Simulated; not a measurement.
# Ge₂O (singlet): PBE, r2SCAN, PBE0, B3LYP, wB97M-V, B2PLYP, RPA-PBE over vertical spin and charge gaps, cc-pVDZ

Aim: run Ge₂O (singlet) with these functionals over vertical spin and charge gaps, and hold them against the top wave-function level at the same points.

Computed with an electronic-structure code, Gaussian basis. Level: cc-pVDZ, all electrons in the functionals, frozen cores in the correlation of double hybrids and RPA.

The runs, in order: PBE, r2SCAN, PBE0, B3LYP, wB97M-V, B2PLYP, RPA-PBE, at charge 0, singlet; charge 0, triplet; charge 1, doublet.

8 further runs of the same task are left out: 4 for a known fault of the program, 4 set aside as unsound or not needed.

**1. What is computed**

The geometry is a PBE0/def2-TZVP stationary point (not a proven minimum). No spin-orbit coupling is included. The filled d shell of Ge may be among the frozen orbitals whatever the setting's name suggests; the logs give the count.

3 atoms, charge 0, spin multiplicity 1.

Atoms are counted from 1 here; the program's logs count them from 0.

Bond lengths: Ge1–O2 1.760 Å, O2–Ge3 1.760 Å. Angles: Ge1–O2–Ge3 180.0°.

No dispersion term is added; wB97M-V holds VV10 nonlocal correlation. B3LYP takes the VWN-RPA correlation.

The geometry shown and the zero of energy belong to the point charge 0, singlet. The yardstick, UCCSD(T), and other wave-function levels (R restricted, U unrestricted, valence and pair active spaces) come from earlier runs.

**2. PBE, charge 0, singlet**

in.yaml reads:

```yaml
crystal:
  periodic: [false, false, false]
  atoms:
    - {symbol: Ge, position_ang: [0.000000, 0.000000, 1.760100]}
    - {symbol: O, position_ang: [0.000000, 0.000000, 0.000000]}
    - {symbol: Ge, position_ang: [0.000000, 0.000000, -1.760100]}
basis:
  gaussian: {orbitals: cc-pVDZ}
magnetization: {spin_polarized: true, initial_magnetization: 0}
hamiltonian: {xc: {name: PBE}}
output: {orbitals: {seedname: orbitals}}
```

The run is started by

```
dft run in.yaml --threads 1 --pin off --events-out ev --progress --plain --max-ram 4096MiB --backend cpu
```

Log:

```text
Functional definition: PBE
  name "PBE"
  cite "Perdew, Burke & Ernzerhof, Phys. Rev. Lett. 77, 3865 (1996) doi:10.1103/PhysRevLett.77.3865"
  parent pbe
  parameter kappa = 0.804
  parameter beta = 0.06672455060314922
  exchange = pbe_x(kappa = kappa, mu = beta*pi^2/3)
  correlation = pbe_c(beta = beta)
785 factors; integrals over basis functions are off by at most 5.7e-4 eV
mean field evaluation 1: about -115055.0296 eV, gradient 4.2e1 eV
mean field evaluation 2: about -114950.3918 eV, gradient 1.3e2 eV
mean field evaluation 4: about -115061.3407 eV, gradient 4.1e0 eV
mean field evaluation 8: about -115061.4457 eV, gradient 1.9e0 eV
mean field evaluation 16: about -115061.4848 eV, gradient 3.4e-2 eV
mean field evaluation 32: about -115061.4851 eV, gradient 1.2e-1 eV
mean field evaluation 64: about -115061.4407 eV, gradient 2.7e0 eV
mean field evaluation 96: about -115061.0737 eV, gradient 6.1e-4 eV
mean field evaluation 128: about -115061.4846 eV, gradient 1.8e-4 eV
mean field evaluation 160: about -115061.8375 eV, gradient 3.4e0 eV
mean field evaluation 192: about -115061.8789 eV, gradient 2.5e0 eV
mean field -115062.01664527 eV, -4228.4511198775 hartree, gradient 9.0e-6 eV, S^2 1.007215; 17 other end points of the search recorded, 0 dependent functions left out
reference -115062.01667415 eV, -4228.4511209389 hartree; 36, 36 occupied and 32, 32 virtual orbitals, 785 factors
Total energy: -115062.01667415 eV, -4228.4511209389 hartree
```

Wall time 21 s (1 thread of AMD EPYC 7R13, shared host).

From the report: ⟨S²⟩ of the determinant 1.007 (pure singlet: 0.00). The determinant is far from a pure spin state, so its energy mixes those of several spin states (harmless only where they are near-degenerate, as at dissociation).

**3. PBE, charge 0, triplet**

in.yaml: that of step 2 with these lines changed.

```diff
@@ -8,3 +8,3 @@
   gaussian: {orbitals: cc-pVDZ}
-magnetization: {spin_polarized: true, initial_magnetization: 0}
+magnetization: {spin_polarized: true, initial_magnetization: 2}
 hamiltonian: {xc: {name: PBE}}
```

Same command.

Log:

```text
Functional definition: PBE
  name "PBE"
  cite "Perdew, Burke & Ernzerhof, Phys. Rev. Lett. 77, 3865 (1996) doi:10.1103/PhysRevLett.77.3865"
  parent pbe
  parameter kappa = 0.804
  parameter beta = 0.06672455060314922
  exchange = pbe_x(kappa = kappa, mu = beta*pi^2/3)
  correlation = pbe_c(beta = beta)
785 factors; integrals over basis functions are off by at most 5.7e-4 eV
mean field evaluation 1: about -115055.7796 eV, gradient 4.1e1 eV
mean field evaluation 2: about -114952.0476 eV, gradient 1.3e2 eV
mean field evaluation 4: about -115062.1433 eV, gradient 3.2e0 eV
mean field evaluation 8: about -115062.2210 eV, gradient 6.1e-1 eV
mean field evaluation 16: about -115062.2253 eV, gradient 2.6e-5 eV
mean field evaluation 32: about -115061.2276 eV, gradient 1.4e-1 eV
mean field evaluation 64: about -115061.0604 eV, gradient 6.4e0 eV
mean field -115062.22526502 eV, -4228.4587865120 hartree, gradient 6.4e-6 eV, S^2 2.011999; 11 other end points of the search recorded, 0 dependent functions left out
reference -115062.22529565 eV, -4228.4587876378 hartree; 37, 35 occupied and 31, 33 virtual orbitals, 785 factors
Total energy: -115062.22529565 eV, -4228.4587876378 hartree
```

Run time: 12 s. Hardware: 1 thread of AMD EPYC 7R13, shared host.

From the report: ⟨S²⟩ of the determinant 2.012 (pure triplet: 2.00).

From charge 0, singlet: -4.8 kcal/mol.

**4. PBE, charge 1, doublet**

in.yaml: that of step 3 with these lines changed.

```diff
@@ -8,3 +8,4 @@
   gaussian: {orbitals: cc-pVDZ}
-magnetization: {spin_polarized: true, initial_magnetization: 2}
+total_charge: 1
+magnetization: {spin_polarized: true, initial_magnetization: 1}
 hamiltonian: {xc: {name: PBE}}
```

Launched as before.

Log:

```text
Functional definition: PBE
  name "PBE"
  cite "Perdew, Burke & Ernzerhof, Phys. Rev. Lett. 77, 3865 (1996) doi:10.1103/PhysRevLett.77.3865"
  parent pbe
  parameter kappa = 0.804
  parameter beta = 0.06672455060314922
  exchange = pbe_x(kappa = kappa, mu = beta*pi^2/3)
  correlation = pbe_c(beta = beta)
785 factors; integrals over basis functions are off by at most 5.7e-4 eV
mean field evaluation 1: about -115031.0026 eV, gradient 7.9e1 eV
mean field evaluation 2: about -114811.6261 eV, gradient 1.5e2 eV
mean field evaluation 4: about -115055.4344 eV, gradient 7.8e0 eV
mean field evaluation 8: about -115055.7721 eV, gradient 2.8e-1 eV
mean field evaluation 16: about -115055.7720 eV, gradient 3.4e-5 eV
mean field evaluation 32: about -115054.5572 eV, gradient 5.9e0 eV
mean field -115055.77201884 eV, -4228.2216340889 hartree, gradient 1.4e-5 eV, S^2 0.755087; 7 other end points of the search recorded, 0 dependent functions left out
reference -115055.77205032 eV, -4228.2216352459 hartree; 36, 35 occupied and 32, 33 virtual orbitals, 785 factors
Total energy: -115055.77205032 eV, -4228.2216352459 hartree
```

Run time: 6 s. Hardware: 1 thread of AMD EPYC 7R13, shared host.

From the report: ⟨S²⟩ of the determinant 0.755 (pure doublet: 0.75).

From charge 0, singlet: +144.0 kcal/mol.

**5. r2SCAN, charge 0, singlet**

in.yaml: that of step 4 with these lines changed.

```diff
@@ -8,5 +8,3 @@
   gaussian: {orbitals: cc-pVDZ}
-total_charge: 1
-magnetization: {spin_polarized: true, initial_magnetization: 1}
-hamiltonian: {xc: {name: PBE}}
-output: {orbitals: {seedname: orbitals}}
+magnetization: {spin_polarized: true, initial_magnetization: 0}
+hamiltonian: {xc: {name: r2SCAN}}
```

Same command.

Log (excerpt; [...] marks lines left out):

```text
Functional definition: r2SCAN
  name "r2SCAN"
  cite "Furness, Kaplan, Ning, Perdew & Sun, J. Phys. Chem. Lett. 11, 8208 (2020) doi:10.1021/acs.jpclett.0c02405"
  cite "Furness, Kaplan, Ning, Perdew & Sun, J. Phys. Chem. Lett. 11, 9248 (2020) doi:10.1021/acs.jpclett.0c03077"
  parent r2scan
[...]
785 factors; integrals over basis functions are off by at most 5.7e-4 eV
[...]
mean field -115079.32941735 eV, -4229.0873525164 hartree, gradient 4.7e-6 eV, S^2 1.019780; 15 other end points of the search recorded, 0 dependent functions left out
reference -115079.32942754 eV, -4229.0873528912 hartree; 36, 36 occupied and 32, 32 virtual orbitals, 785 factors
Total energy: -115079.32942754 eV, -4229.0873528912 hartree
```

It took 47 s on 1 thread of AMD EPYC 7R13, shared host.

From the report: ⟨S²⟩ of the determinant 1.020 (pure singlet: 0.00). The determinant is far from a pure spin state, so its energy mixes those of several spin states (harmless only where they are near-degenerate, as at dissociation).

**6. r2SCAN, charge 0, triplet**

in.yaml: that of step 5 with these lines changed.

```diff
@@ -8,3 +8,3 @@
   gaussian: {orbitals: cc-pVDZ}
-magnetization: {spin_polarized: true, initial_magnetization: 0}
+magnetization: {spin_polarized: true, initial_magnetization: 2}
 hamiltonian: {xc: {name: r2SCAN}}
```

The command is unchanged.

Log (excerpt; [...] marks lines left out):

```text
Functional definition: r2SCAN
  name "r2SCAN"
  cite "Furness, Kaplan, Ning, Perdew & Sun, J. Phys. Chem. Lett. 11, 8208 (2020) doi:10.1021/acs.jpclett.0c02405"
  cite "Furness, Kaplan, Ning, Perdew & Sun, J. Phys. Chem. Lett. 11, 9248 (2020) doi:10.1021/acs.jpclett.0c03077"
  parent r2scan
[...]
785 factors; integrals over basis functions are off by at most 5.7e-4 eV
[...]
mean field -115079.52467145 eV, -4229.0945279723 hartree, gradient 6.2e-6 eV, S^2 2.028941; 10 other end points of the search recorded, 0 dependent functions left out
reference -115079.52468196 eV, -4229.0945283585 hartree; 37, 35 occupied and 31, 33 virtual orbitals, 785 factors
Total energy: -115079.52468196 eV, -4229.0945283585 hartree
```

Run time: 25 s. Hardware: 1 thread of AMD EPYC 7R13, shared host.

From the report: ⟨S²⟩ of the determinant 2.029 (pure triplet: 2.00).

From charge 0, singlet: -4.5 kcal/mol.

**7. r2SCAN, charge 1, doublet**

in.yaml: that of step 6 with these lines changed.

```diff
@@ -8,3 +8,5 @@
   gaussian: {orbitals: cc-pVDZ}
-magnetization: {spin_polarized: true, initial_magnetization: 2}
+total_charge: 1
+magnetization: {spin_polarized: true, initial_magnetization: 1}
 hamiltonian: {xc: {name: r2SCAN}}
+output: {forces: true}
```

Launched as before.

Log (excerpt; [...] marks lines left out):

```text
Functional definition: r2SCAN
  name "r2SCAN"
  cite "Furness, Kaplan, Ning, Perdew & Sun, J. Phys. Chem. Lett. 11, 8208 (2020) doi:10.1021/acs.jpclett.0c02405"
  cite "Furness, Kaplan, Ning, Perdew & Sun, J. Phys. Chem. Lett. 11, 9248 (2020) doi:10.1021/acs.jpclett.0c03077"
  parent r2scan
[...]
785 factors; integrals over basis functions are off by at most 5.7e-4 eV
[...]
mean field -115072.93073650 eV, -4228.8522053325 hartree, gradient 2.0e-5 eV, S^2 0.762787; 6 other end points of the search recorded, 0 dependent functions left out
[...]
reference -115072.93074798 eV, -4228.8522057544 hartree; 36, 35 occupied and 32, 33 virtual orbitals, 785 factors
Total energy: -115072.93074798 eV, -4228.8522057544 hartree
Atom 0 at     0.000000     0.000000     1.760100 Å, force    -0.000000     0.000000     0.609094 eV/Å
Atom 1 at     0.000000     0.000000     0.000000 Å, force     0.000000    -0.000000    -0.000000 eV/Å
Atom 2 at     0.000000     0.000000    -1.760100 Å, force    -0.000000    -0.000000    -0.609094 eV/Å
Dipole moment:    -0.000000    -0.000000    -0.000000 e Å
```

Run time: 16 s. Hardware: 1 thread of AMD EPYC 7R13, shared host.

From the report: ⟨S²⟩ of the determinant 0.763 (pure doublet: 0.75).

From charge 0, singlet: +147.6 kcal/mol.

**8. PBE0, charge 0, singlet**

in.yaml: that of step 7 with these lines changed.

```diff
@@ -8,5 +8,4 @@
   gaussian: {orbitals: cc-pVDZ}
-total_charge: 1
-magnetization: {spin_polarized: true, initial_magnetization: 1}
-hamiltonian: {xc: {name: r2SCAN}}
-output: {forces: true}
+magnetization: {spin_polarized: true, initial_magnetization: 0}
+hamiltonian: {xc: {name: PBE0}}
+output: {orbitals: {seedname: orbitals}}
```

Launched as before.

Log (excerpt; [...] marks lines left out):

```text
Functional definition: PBE0
  name "PBE0"
  cite "Adamo & Barone, J. Chem. Phys. 110, 6158 (1999) doi:10.1063/1.478522"
  cite "Perdew, Burke & Ernzerhof, Phys. Rev. Lett. 77, 3865 (1996) doi:10.1103/PhysRevLett.77.3865"
  parent pbe
[...]
785 factors; integrals over basis functions are off by at most 5.7e-4 eV
[...]
mean field -115064.31689527 eV, -4228.5356525059 hartree, gradient 8.2e-6 eV, S^2 1.009189; 12 other end points of the search recorded, 0 dependent functions left out
reference -115064.31691670 eV, -4228.5356532936 hartree; 36, 36 occupied and 32, 32 virtual orbitals, 785 factors
Total energy: -115064.31691670 eV, -4228.5356532936 hartree
```

Wall time 24 s (1 thread of AMD EPYC 7R13, shared host); peak memory 0.27 GiB.

From the report: ⟨S²⟩ of the determinant 1.009 (pure singlet: 0.00). The determinant is far from a pure spin state, so its energy mixes those of several spin states (harmless only where they are near-degenerate, as at dissociation).

**9. PBE0, charge 0, triplet**

in.yaml: that of step 8 with these lines changed.

```diff
@@ -8,3 +8,3 @@
   gaussian: {orbitals: cc-pVDZ}
-magnetization: {spin_polarized: true, initial_magnetization: 0}
+magnetization: {spin_polarized: true, initial_magnetization: 2}
 hamiltonian: {xc: {name: PBE0}}
```

Same command.

Log:

```text
Functional definition: PBE0
  name "PBE0"
  cite "Adamo & Barone, J. Chem. Phys. 110, 6158 (1999) doi:10.1063/1.478522"
  cite "Perdew, Burke & Ernzerhof, Phys. Rev. Lett. 77, 3865 (1996) doi:10.1103/PhysRevLett.77.3865"
  parent pbe
  parameter a = 0.25
  parameter kappa = 0.804
  parameter beta = 0.06672455060314922
  exchange = (1 - a)*pbe_x(kappa = kappa, mu = beta*pi^2/3) + a*exact_x
  correlation = pbe_c(beta = beta)
785 factors; integrals over basis functions are off by at most 5.7e-4 eV
mean field evaluation 1: about -115059.7355 eV, gradient 3.5e1 eV
mean field evaluation 2: about -115014.1903 eV, gradient 1.0e2 eV
mean field evaluation 4: about -115064.4814 eV, gradient 1.1e0 eV
mean field evaluation 8: about -115064.4971 eV, gradient 1.7e-1 eV
mean field evaluation 16: about -115064.4974 eV, gradient 2.1e-5 eV
mean field -115064.49740950 eV, -4228.5422862817 hartree, gradient 5.4e-6 eV, S^2 2.026572; 1 other end points of the search recorded, 0 dependent functions left out
reference -115064.49743283 eV, -4228.5422871389 hartree; 37, 35 occupied and 31, 33 virtual orbitals, 785 factors
Total energy: -115064.49743283 eV, -4228.5422871389 hartree
```

It took 4.7 s on 1 thread of AMD EPYC 7R13, shared host; peak memory 0.25 GiB.

From the report: ⟨S²⟩ of the determinant 2.027 (pure triplet: 2.00).

From charge 0, singlet: -4.2 kcal/mol.

**10. PBE0, charge 1, doublet**

in.yaml: that of step 9 with these lines changed.

```diff
@@ -8,4 +8,5 @@
   gaussian: {orbitals: cc-pVDZ}
-magnetization: {spin_polarized: true, initial_magnetization: 2}
+total_charge: 1
+magnetization: {spin_polarized: true, initial_magnetization: 1}
 hamiltonian: {xc: {name: PBE0}}
-output: {orbitals: {seedname: orbitals}}
+output: {forces: true, orbitals: {seedname: orbitals}}
```

Launched as before.

Log (excerpt; [...] marks lines left out):

```text
Functional definition: PBE0
  name "PBE0"
  cite "Adamo & Barone, J. Chem. Phys. 110, 6158 (1999) doi:10.1063/1.478522"
  cite "Perdew, Burke & Ernzerhof, Phys. Rev. Lett. 77, 3865 (1996) doi:10.1103/PhysRevLett.77.3865"
  parent pbe
[...]
785 factors; integrals over basis functions are off by at most 5.7e-4 eV
[...]
mean field -115058.14979675 eV, -4228.3090158154 hartree, gradient 3.3e-5 eV, S^2 0.761298; 2 other end points of the search recorded, 0 dependent functions left out
[...]
reference -115058.14982047 eV, -4228.3090166874 hartree; 36, 35 occupied and 32, 33 virtual orbitals, 785 factors
Total energy: -115058.14982047 eV, -4228.3090166874 hartree
Atom 0 at     0.000000     0.000000     1.760100 Å, force    -0.000000    -0.000000     0.548749 eV/Å
Atom 1 at     0.000000     0.000000     0.000000 Å, force     0.000000     0.000000    -0.000000 eV/Å
Atom 2 at     0.000000     0.000000    -1.760100 Å, force    -0.000000    -0.000000    -0.548749 eV/Å
Dipole moment:    -0.000000    -0.000000     0.000000 e Å
```

Wall time 6.5 s (1 thread of AMD EPYC 7R13, shared host).

From the report: ⟨S²⟩ of the determinant 0.761 (pure doublet: 0.75).

From charge 0, singlet: +142.2 kcal/mol.

**11. B3LYP, charge 0, singlet**

in.yaml reads:

```yaml
crystal:
  periodic: [false, false, false]
  atoms:
    - {symbol: Ge, position_ang: [0.000000, 0.000000, 1.760100]}
    - {symbol: O, position_ang: [0.000000, 0.000000, 0.000000]}
    - {symbol: Ge, position_ang: [0.000000, 0.000000, -1.760100]}
basis:
  gaussian: {orbitals: cc-pVDZ}
magnetization: {spin_polarized: true, initial_magnetization: 0}
hamiltonian: {xc: {name: B3LYP}}
```

Launched as before.

Log (excerpt; [...] marks lines left out):

```text
Functional definition: B3LYP
  name "B3LYP"
  cite "Stephens, Devlin, Chabalowski & Frisch, J. Phys. Chem. 98, 11623 (1994) doi:10.1021/j100096a001"
  cite "Becke, Phys. Rev. A 38, 3098 (1988) doi:10.1103/PhysRevA.38.3098"
  cite "Lee, Yang & Parr, Phys. Rev. B 37, 785 (1988) doi:10.1103/PhysRevB.37.785"
  cite "Vosko, Wilk & Nusair, Can. J. Phys. 58, 1200 (1980) doi:10.1139/p80-159"
[...]
785 factors; integrals over basis functions are off by at most 5.7e-4 eV
[...]
mean field -115083.44086180 eV, -4229.2384453133 hartree, gradient 6.8e-6 eV, S^2 1.010001; 21 other end points of the search recorded, 0 dependent functions left out
reference -115083.44106016 eV, -4229.2384526027 hartree; 36, 36 occupied and 32, 32 virtual orbitals, 785 factors
Total energy: -115083.44106016 eV, -4229.2384526027 hartree
```

It took 40 s on 1 thread of AMD EPYC 7R13, shared host; peak memory 0.3 GiB.

From the report: ⟨S²⟩ of the determinant 1.010 (pure singlet: 0.00). The determinant is far from a pure spin state, so its energy mixes those of several spin states (harmless only where they are near-degenerate, as at dissociation).

**12. B3LYP, charge 0, triplet**

in.yaml: that of step 11 with these lines changed.

```diff
@@ -8,3 +8,3 @@
   gaussian: {orbitals: cc-pVDZ}
-magnetization: {spin_polarized: true, initial_magnetization: 0}
+magnetization: {spin_polarized: true, initial_magnetization: 2}
 hamiltonian: {xc: {name: B3LYP}}
```

The command is unchanged.

Log (excerpt; [...] marks lines left out):

```text
Functional definition: B3LYP
  name "B3LYP"
  cite "Stephens, Devlin, Chabalowski & Frisch, J. Phys. Chem. 98, 11623 (1994) doi:10.1021/j100096a001"
  cite "Becke, Phys. Rev. A 38, 3098 (1988) doi:10.1103/PhysRevA.38.3098"
  cite "Lee, Yang & Parr, Phys. Rev. B 37, 785 (1988) doi:10.1103/PhysRevB.37.785"
  cite "Vosko, Wilk & Nusair, Can. J. Phys. 58, 1200 (1980) doi:10.1139/p80-159"
[...]
785 factors; integrals over basis functions are off by at most 5.7e-4 eV
[...]
mean field -115083.60108614 eV, -4229.2443334491 hartree, gradient 3.6e-6 eV, S^2 2.016020; 4 other end points of the search recorded, 0 dependent functions left out
reference -115083.60128560 eV, -4229.2443407790 hartree; 37, 35 occupied and 31, 33 virtual orbitals, 785 factors
Total energy: -115083.60128560 eV, -4229.2443407790 hartree
```

Run time: 8 s. Hardware: 1 thread of AMD EPYC 7R13, shared host; peak memory 0.25 GiB.

From the report: ⟨S²⟩ of the determinant 2.016 (pure triplet: 2.00).

From charge 0, singlet: -3.7 kcal/mol.

**13. B3LYP, charge 1, doublet**

in.yaml: that of step 12 with these lines changed.

```diff
@@ -8,3 +8,4 @@
   gaussian: {orbitals: cc-pVDZ}
-magnetization: {spin_polarized: true, initial_magnetization: 2}
+total_charge: 1
+magnetization: {spin_polarized: true, initial_magnetization: 1}
 hamiltonian: {xc: {name: B3LYP}}
```

The command is unchanged.

Log (excerpt; [...] marks lines left out):

```text
Functional definition: B3LYP
  name "B3LYP"
  cite "Stephens, Devlin, Chabalowski & Frisch, J. Phys. Chem. 98, 11623 (1994) doi:10.1021/j100096a001"
  cite "Becke, Phys. Rev. A 38, 3098 (1988) doi:10.1103/PhysRevA.38.3098"
  cite "Lee, Yang & Parr, Phys. Rev. B 37, 785 (1988) doi:10.1103/PhysRevB.37.785"
  cite "Vosko, Wilk & Nusair, Can. J. Phys. 58, 1200 (1980) doi:10.1139/p80-159"
[...]
785 factors; integrals over basis functions are off by at most 5.7e-4 eV
[...]
mean field -115077.27974109 eV, -4229.0120283034 hartree, gradient 1.3e-5 eV, S^2 0.757068; 2 other end points of the search recorded, 0 dependent functions left out
reference -115077.27994142 eV, -4229.0120356653 hartree; 36, 35 occupied and 32, 33 virtual orbitals, 785 factors
Total energy: -115077.27994142 eV, -4229.0120356653 hartree
```

It took 4.9 s on 1 thread of AMD EPYC 7R13, shared host.

From the report: ⟨S²⟩ of the determinant 0.757 (pure doublet: 0.75).

From charge 0, singlet: +142.1 kcal/mol.

**14. wB97M-V, charge 0, singlet**

in.yaml: that of step 13 with these lines changed.

```diff
@@ -8,4 +8,4 @@
   gaussian: {orbitals: cc-pVDZ}
-total_charge: 1
-magnetization: {spin_polarized: true, initial_magnetization: 1}
-hamiltonian: {xc: {name: B3LYP}}
+magnetization: {spin_polarized: true, initial_magnetization: 0}
+hamiltonian: {xc: {name: wB97M-V}}
+output: {orbitals: {seedname: orbitals}}
```

Same command.

Log (excerpt; [...] marks lines left out):

```text
Functional definition: wB97M-V
  name "wB97M-V"
  cite "Mardirossian & Head-Gordon, J. Chem. Phys. 144, 214110 (2016) doi:10.1063/1.4952647"
  cite "Becke, J. Chem. Phys. 107, 8554 (1997) doi:10.1063/1.475007"
  cite "Vydrov & Van Voorhis, J. Chem. Phys. 133, 244103 (2010) doi:10.1063/1.3521275"
  # Of w^i u^j: cxij and so on, Table III.
[...]
  gx(w, u) = 1 - cx + cx01*u + cx10*w
  gss(w, u) = css00 + css04*u^4 + css10*w + css20*w^2 + css43*w^4*u^3
  gos(w, u) = cos00 + cos10*w + (cos20 + cos21*u)*w^2 + (cos60 + cos61*u)*w^6
[...]
      + integral(e_c_pw_mod_opposite_spin*gos(b97_w_opposite, b97_u_opposite)) + vv10(b, c)
785 factors; integrals over basis functions are off by at most 5.7e-4 eV
184 factors; integrals over basis functions are off by at most 3.0e-6 eV
[...]
mean field -115074.20782517 eV, -4228.8991374753 hartree, gradient 3.9e-6 eV, S^2 1.005313; 7 other end points of the search recorded, 0 dependent functions left out
reference -115074.20785702 eV, -4228.8991386459 hartree; 36, 36 occupied and 32, 32 virtual orbitals, 785 factors
Total energy: -115074.20785702 eV, -4228.8991386459 hartree
```

Run time: 50 s. Hardware: 1 thread of AMD EPYC 7R13, shared host; peak memory 0.4 GiB.

From the report: ⟨S²⟩ of the determinant 1.005 (pure singlet: 0.00). The determinant is far from a pure spin state, so its energy mixes those of several spin states (harmless only where they are near-degenerate, as at dissociation).

(Part 1 of 2 ends here.)
